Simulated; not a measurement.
# RbLuO2: stress in a strained cell, part 2 of 2

RbLuO2 is deformed so: zz strain of -2 %. What stress and forces result, by LAPW, PAW and all-electron datasets made for the crystal?

DFT PBEsol; a database cell (COD). «Crystal datasets» are all-electron PAW datasets made for this crystal.

## (5) Datasets made for this crystal

Input file input.yaml:

```yaml
crystal:
  lattice:
    - [1.7000007853, 0.981495911, 6.2556634]
    - [-1.7000007853, 0.981495911, 6.2556634]
    - [0.0, -1.962991822, 6.2556634]
  atoms:
    - { symbol: Rb, position: [0.0, 0.0, 0.0] }
    - { symbol: Lu, position: [0.5, 0.5, 0.5] }
    - { symbol: O, position: [0.223, 0.223, 0.223] }
    - { symbol: O, position: [0.777, 0.777, 0.777] }
kpoints:
  mp_grid: { grid: [10, 10, 10] }
scf:
  occupations: { method: fermi_dirac, width: 0.03 }
hamiltonian:
  xc: pbesol
  pseudopotentials: { kind: all_electron, datasets: crystal }
output:
  forces: true
  stress: true
  eigenvalues: true
  efg: { contact_densities: true }
```

The run is started by

```bash
$ dft run input.yaml --threads 1 --pin off --max-ram 4096MiB --backend cpu --events-out ev --progress --plain --runs-dir out
```

The log of the run:

```text
basis.fft_grid_basis auto: the FFT boxes are laid along the combinations [[1, 0, -1], [0, 1, -1], [0, 0, 1]] of the cell's own vectors, 3.400, 3.400 and 6.556 Å long. The dense box has 24×24×45 points. Along the cell's own vectors, as sized, it would have 45×45×45, 3.52 times as many. Of the 12 symmetry operations that the crystal satisfies within crystal.symmetry.tolerance (time reversal apart; of a slab, those that keep its plane) the dense box along the cell's own vectors carries 12, and the one as laid loses 8 of those. basis.fft_grid_basis: typed keeps the cell's own vectors: state it where this run's energies or levels are differenced outside the engine with another run's, or held beside a run that keeps those vectors.
hamiltonian.pseudopotentials.datasets: crystal makes datasets for this crystal and solves the spheres of its atoms anew in each pass: cutoff 380.0 eV, the density's 1520.0 eV; for an error of 0.50 meV an atom under PBE, 2.0 meV for the cell; an energy difference from a run of another recipe may be off by several times the error for the cell, under r2SCAN by more, where some 0.1 meV an atom stays at smaller errors; O in spheres of 0.974 Å, 6 of its electrons in bands; Rb in spheres of 1.376 Å, 9 of its electrons in bands; Lu in spheres of 1.249 Å, 25 of its electrons in bands
Rb, Lu: output.efg is read without spin–orbit coupling, which moves field gradients at and beside such atoms by some per cent and up to a factor of two; PAW files take it under magnetization.noncollinear and magnetization.spin_orbit
Engine: dft
Pseudopotentials: kind: all_electron
Pseudopotential: Rb, paw, valence charge 9, recommended cutoff 380 eV (normal), Koelling and Harmon's equation, gaussian nucleus
Pseudopotential: Lu, paw, valence charge 25, recommended cutoff 380 eV (normal), Koelling and Harmon's equation, gaussian nucleus
Pseudopotential: O, paw, valence charge 6, recommended cutoff 380 eV (normal), Koelling and Harmon's equation, gaussian nucleus
Functional definition: PBEsol
  exchange = pbesol_x
  correlation = pbesol_c
Crystal: 4 atoms, lattice volume = 62.627 Å³
Basis set: ecut = 380 eV, 1081 PW (Γ), FFT grids on a1−a3, a2−a3, a3, exchange–correlation on 48×48×90 points (8 copies of the dense FFT grid, shifted against one another)
Bands: 28, of which v1, the nominal top of the filled ones, is band 23 counted from 1 (22 counted from 0)
Symmetry: 12 space group operations
Space group: R-3m (ITA 166), of the structure as read, at distance tolerance 4.0e-5 Å
k-points: 116 of 1000
Non-local potential: Rb, projectors of the file, l = 0: 2, l = 1: 2, l = 2: 2
Non-local potential: Lu, projectors of the file, l = 0: 2, l = 1: 2, l = 2: 1, l = 3: 2
Non-local potential: O, projectors of the file, l = 0: 1, l = 1: 2
PAW form: soft (Blöchl's): semilocal exchange-correlation on the pseudo side does not see the compensation charge
PAW one-centre angular grid: Rb, 110 points (default); XC on its mesh's 1897 points in the sphere
PAW one-centre angular grid: Lu, 590 points (default); XC on its mesh's 1795 points in the sphere
PAW one-centre angular grid: O, 110 points (default); XC on its mesh's 1935 points in the sphere
Initial density: superposition of atomic densities (neutral atoms: chi_scale 0, normalization atom)
Initial wavefunctions: pseudopotential atomic-orbital guess
Functional: x = pbesol(κ = 0.804, μ = 0.12345679012345678), c = pbesol(β = 0.046)
iter 1 solved again at ethr=3.47e-2 eV; its pass at ethr=1.00e-1 eV (dr2=1.60e1 eV) is discarded
SCF iter   1: F=—  HF=-481288.225123 eV  |F-HF|=—  |Δ(HF+E_count)|=         —  Δρ=1.48e-1  dr2=1.61e1  ethr=3.47e-2  ⟨swp⟩=2.1  Hψ=15565  notcnv=0
preconditioner: auto → Resta (q_TF=auto, 2.592 Å⁻¹)  ε∞=5.2  [insulator: Δε(μ)=4.386 eV  Ē_g=15.118 eV  σ=0.030 eV  W_gap=1.00  n_scr=22 (ndim 8)  ℏωp=31.1 eV  f_vac=0.000  D(μ)=0.00/eV (n_scr^D=0)  ε∞_Penn≈5.2]
iter 2 solved again at ethr=2.65e-3 eV; its pass at ethr=3.47e-2 eV (dr2=1.22e0 eV) is discarded
SCF iter   2: F=—  HF=-481284.323473 eV  |F-HF|=—  |Δ(HF+E_count)|=    3.90e0  Δρ=4.52e-2  dr2=1.23e0  ethr=2.65e-3  ⟨swp⟩=3.1  Hψ=14746  notcnv=0  defer=46
SCF iter   3: F=—  HF=-481284.007110 eV  |F-HF|=—  |Δ(HF+E_count)|=   3.16e-1  Δρ=2.44e-2  dr2=5.80e-1  ethr=2.65e-3  ⟨swp⟩=4.2  Hψ=7009  notcnv=0  defer=67
SCF iter   4: F=—  HF=-481283.925791 eV  |F-HF|=—  |Δ(HF+E_count)|=   8.13e-2  Δρ=1.43e-2  dr2=1.42e-1  ethr=1.26e-3  ⟨swp⟩=4.7  Hψ=9157  notcnv=0  defer=25
SCF iter   5: F=—  HF=-481283.829173 eV  |F-HF|=—  |Δ(HF+E_count)|=   9.66e-2  Δρ=5.81e-3  dr2=2.29e-2  ethr=3.09e-4  ⟨swp⟩=4.7  Hψ=8812  notcnv=0  defer=11
SCF iter   6: F=—  HF=-481283.827437 eV  |F-HF|=—  |Δ(HF+E_count)|=   1.74e-3  Δρ=1.30e-3  dr2=2.36e-3  ethr=4.98e-5  ⟨swp⟩=4.3  Hψ=8857  notcnv=0  defer=13
SCF iter   7: F=—  HF=-481283.827295 eV  |F-HF|=—  |Δ(HF+E_count)|=   1.42e-4  Δρ=6.46e-4  dr2=3.49e-4  ethr=5.13e-6  ⟨swp⟩=3.1  Hψ=7557  notcnv=0  defer=2
SCF iter   8: F=—  HF=-481283.827352 eV  |F-HF|=—  |Δ(HF+E_count)|=   5.69e-5  Δρ=1.47e-4  dr2=1.55e-5  ethr=7.59e-7  ⟨swp⟩=3.1  Hψ=7458  notcnv=0  defer=1
SCF iter   9: F=—  HF=-481283.827355 eV  |F-HF|=—  |Δ(HF+E_count)|=   3.49e-6  Δρ=3.86e-5  dr2=1.32e-6  ethr=3.37e-8  ⟨swp⟩=3.0  Hψ=6906  notcnv=0
SCF iter  10: F=—  HF=-481283.827356 eV  |F-HF|=—  |Δ(HF+E_count)|=   5.15e-7  Δρ=1.18e-5  dr2=1.00e-7  ethr=2.86e-9  ⟨swp⟩=3.0  Hψ=7327  notcnv=0
SCF iter  11: F=—  HF=-481283.827356 eV  |F-HF|=—  |Δ(HF+E_count)|=   1.65e-8  Δρ=2.98e-6  dr2=5.97e-9  ethr=2.18e-10  ⟨swp⟩=3.0  Hψ=6569  notcnv=0
SCF iter  12: F=—  HF=-481283.827442 eV  |F-HF|=—  |Δ(HF+E_count)|=   8.65e-5  Δρ=1.83e-5  dr2=1.70e-8  ethr=1.30e-11  ⟨swp⟩=4.0  Hψ=9859  notcnv=0
SCF iter  13: F=—  HF=-481283.827452 eV  |F-HF|=—  |Δ(HF+E_count)|=   1.02e-5  Δρ=1.01e-4  dr2=5.07e-6  ethr=1.30e-11  ⟨swp⟩=5.0  Hψ=12586  notcnv=0
SCF iter  14: F=—  HF=-481283.827442 eV  |F-HF|=—  |Δ(HF+E_count)|=   9.89e-6  Δρ=3.37e-5  dr2=5.04e-7  ethr=1.30e-11  ⟨swp⟩=5.0  Hψ=12658  notcnv=0
SCF iter  15: F=-481283.827442 eV  HF=-481283.827442 eV  |F-HF|=6.79e-8  |Δ(HF+E_count)|=   1.74e-7  Δρ=1.30e-5  dr2=8.63e-8  ethr=1.30e-11  ⟨swp⟩=4.0  Hψ=10568  notcnv=0
SCF 1 converged in 15 iterations: F = -481283.827441 eV  dr2 = 8.63e-8
  Residual-converged pass: ⟨swp⟩=2.0  Hψ=4508  notcnv=0  max |occ|·‖R‖ = 6.7e-6 eV (tolerance 6.7e-6 eV)  dr2=8.61e-8  dr2_onsite=4.29e-8  max |Δocc| = 0.0e0
SCF converged after 15 iterations
Free energy (F): -481283.827441 eV
Harris-Foulkes:  -481283.827441 eV  (|F-HF|=6.79e-8)
Internal energy: -481283.827441 eV  (E = F + TS)
E sigma→0 (E₀):  -481283.827441 eV
Past the cutoff: the bands carry plane waves up to 1.75 times it, of which those up to 1.5 times it add -0.000181 eV an atom, each by itself; the spheres take 0.000202 eV an atom off the energy for waves past 1.75 times it
By the cutoff:   a pressure is off by up to 0.006 GPa (1.2 times the spheres' own share and the shells' term, over an atom's volume, and 0.004 GPa: a bound that held against runs at twice the plane waves)
Past the cutoffs: a stress includes 0.0018 GPa for waves and charges beyond them, in addition to the slope of what the spheres take
In the spheres:  the bands' charges fall short by 1.6e-6 e at most (sound up to 1e-3)
Fermi energy:    13.503001 eV
--- Per-component energies (eV) ---
  The terms above E_closure are by the made datasets' own strengths, without shells solved beside the bands.
--- Forces (eV/Å), atoms counted from 1 ---
  atom   1  Rb     0.00000000     0.00000000    -0.00000000
  atom   2  Lu    -0.00000000    -0.00000000    -0.00000000
  atom   3  O      0.00000000    -0.00000000     0.66784673
  atom   4  O      0.00000000     0.00000000    -0.66784673
  max |Σ_I F_I| component: 1.05e-30 eV/Å
--- Stress (GPa, compression-positive) ---
        1.640062       0.000000       0.000000
       -0.000000       1.640062       0.000000
        0.000000       0.000000       5.944234
  P = ⅓ Tr σ = 3.0748 GPa (30.748 kbar)
--- PAW observables at the nuclei: V_zz in 10²¹ V/m², potentials from the cell's mean, atoms counted from 1 ---
  atom   1  Rb V_zz =   -13.175726   η = 0.0000   by run symmetry: allowed
            electrostatic potential = -5309.415438 V   contact ρ = 361414.980994 e/Å³
  atom   2  Lu V_zz =   +26.256987   η = 0.0000   by run symmetry: allowed
            electrostatic potential = -13866.850518 V   contact ρ = 6952875.133802 e/Å³
  atom   3  O  V_zz =    -0.258560   η = 0.0000   by run symmetry: allowed
            electrostatic potential = -626.793199 V   contact ρ = 2143.707069 e/Å³
  atom   4  O  V_zz =    -0.258560   η = 0.0000   by run symmetry: allowed
            electrostatic potential = -626.793199 V   contact ρ = 2143.707069 e/Å³
--- Band table (eV; the first three rows and the last of 116) ---
  k-point 0: bands = ["-41.1465", "-14.1360", "-12.3196", "-11.6851", "-11.6851", "-4.4963", "-3.4080", "2.0330", "2.7252", "2.7252", "8.6749", "9.3030", "9.3030", "9.7580", "9.7580", "9.8566", "10.1224", "10.1808", "10.1808", "10.2994", "11.8602", "11.9251", "11.9251", "15.3251", "16.9448"]
  k-point 1: bands = ["-41.1436", "-14.1062", "-12.2981", "-11.7746", "-11.6988", "-4.3763", "-3.4561", "2.0333", "2.4973", "2.6770", "8.8111", "9.3586", "9.3674", "9.7132", "9.7681", "9.8596", "10.1338", "10.1802", "10.1956", "10.3173", "11.5693", "11.8192", "11.8202", "15.7755", "17.2214"]
  k-point 2: bands = ["-41.1359", "-14.0268", "-12.2434", "-11.9939", "-11.7346", "-4.0905", "-3.5706", "1.9535", "2.0561", "2.5544", "8.9769", "9.4192", "9.4955", "9.7102", "9.7949", "9.8817", "10.1613", "10.1770", "10.2563", "10.3639", "10.9945", "11.5812", "11.7479", "16.6243", "17.1662"]
  k-point 115: bands = ["-41.1465", "-14.1477", "-12.2970", "-11.6851", "-11.6851", "-4.6402", "-3.2447", "1.9682", "2.7239", "2.7239", "9.2109", "9.3528", "9.3528", "9.5716", "9.7404", "9.7404", "10.1200", "10.1798", "10.1798", "10.2994", "11.2865", "11.8514", "11.8514", "16.0833", "17.2153"]
```

Wall time 68 s (1 thread of Arm Neoverse V1, shared host); peak memory 1.1 GiB.

In short: pressure 3.07 GPa; gap on the k mesh 3.12 eV; largest force 0.668 eV/Å; Vzz Rb1 -13.18 (η = 0.00), Lu2 26.26 (η = 0.00), O3 -0.26 (η = 0.00) (10²¹ V/m²).

## (6) Stress and forces compared

Stress (GPa, compression positive):

```csv
method,xx,yy,zz,yz,xz,xy
LAPW,1.64,1.64,5.94,0.00,0.00,0.00
PAW,1.64,1.64,5.95,0.00,0.00,0.00
crystal datasets,1.64,1.64,5.94,0.00,0.00,0.00
```

Forces (eV/Å):

```csv
atom,LAPW x,LAPW y,LAPW z,PAW x,PAW y,PAW z,crystal datasets x,crystal datasets y,crystal datasets z
Rb1,0.000,0.000,0.000,0.000,0.000,0.000,0.000,0.000,0.000
Lu2,0.000,0.000,0.000,0.000,0.000,0.000,0.000,0.000,0.000
O3,0.000,0.000,0.668,0.000,0.000,0.669,0.000,0.000,0.668
O4,0.000,0.000,-0.668,0.000,0.000,-0.669,0.000,0.000,-0.668
```

| method | pressure (GPa) | gap on the k mesh (eV) | largest force (eV/Å) | Vzz Rb1 (10²¹ V/m²) | Vzz Lu2 (10²¹ V/m²) | Vzz O3 (10²¹ V/m²) | SCF cycles, by the record's count |
| --- | --- | --- | --- | --- | --- | --- | --- |
| LAPW | 3.08 | 3.12 | 0.668 | – | – | – | 11 |
| PAW | 3.08 | 3.12 | 0.669 | -13.34 | 24.86 | -0.27 | 7 |
| crystal datasets | 3.07 | 3.12 | 0.668 | -13.18 | 26.26 | -0.26 | 15 |

## (7) What came out

What follows sums up all 2 parts.

| quantity | value |
| --- | --- |
| pressure | LAPW 3.08, PAW 3.08, crystal datasets 3.07 GPa |
| largest shear or deviatoric stress (LAPW) | 2.87 GPa |

In words: The largest part of the stress beyond the pressure is 2.87 GPa in size, in the zz component; the atoms are carried along and not relaxed. No run of the undeformed cell stands beside it, so pressure and stress hold what the given cell had before the change, as far as its symmetry allows. PAW: stress within 0.01 GPa of LAPW, forces within 2 meV/Å. Crystal datasets: stress within 0.01 GPa of LAPW, forces within 1 meV/Å. Spin-orbit coupling is left out, though the cell holds Lu; in elements this heavy it can shift bands and gaps by tenths of an eV.

The gaps are Kohn-Sham values of a semilocal functional, not quasiparticle or optical gaps. Such gaps usually fall short of the measured ones.
